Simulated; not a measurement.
Crystal: Cu3O2.

```
Cu O
1.0
    -2.02298    2.02298    3.67362
     2.02298   -2.02298    3.67362
     2.02298    2.02298   -3.67362
Cu O
3 2
Direct
  0.00000 0.00000 0.00000
  0.75000 0.25000 0.50000
  0.25000 0.75000 0.50000
  0.50000 0.00000 0.50000
  0.00000 0.50000 0.50000
```

The cell comes from a database or a generator and needn't be the stable form of this composition.

Base run:

* Program: an electronic-structure code
* Functional: PBE
* Potentials or basis: built-in PAW
* Cutoff: 420 eV (not typed: the program's choice for these potentials)
* k mesh: 9 × 9 × 9
* Occupations: fermi-dirac, width 0.05 eV
* Spin: no spin polarisation
* Hubbard terms: Cu d U = 2 eV

Its results: band gap on the k mesh none (metal or under the smearing width); pressure 1.8 GPa.

The run is repeated on the same cell with these changes: hubbard terms from Cu d U = 2 eV to Cu d U = 5 eV. What comes out?

Band gap on the k mesh none (metal or under the smearing width); pressure 3.8 GPa.

Caveats: an odd number of electrons without spin polarisation forces a metal; a magnetic or distorted state may lie lower; the run has no spin polarisation; U without spin polarisation on a metal has little footing; the density of states is complete only up to the lowest level of the last band computed.

Cost: of two timed runs behind this (inputs of 5 atoms), the shorter needed 23 s of wall time and the longer 24 s, on 2 threads of Arm Neoverse V2. Launch command: `dft run input.yaml --threads 2 --pin off --max-ram 5632MiB --backend cpu --events-out ev --progress --plain --runs-dir out`. The hosts were shared, so the times are rough. The program was a development build.
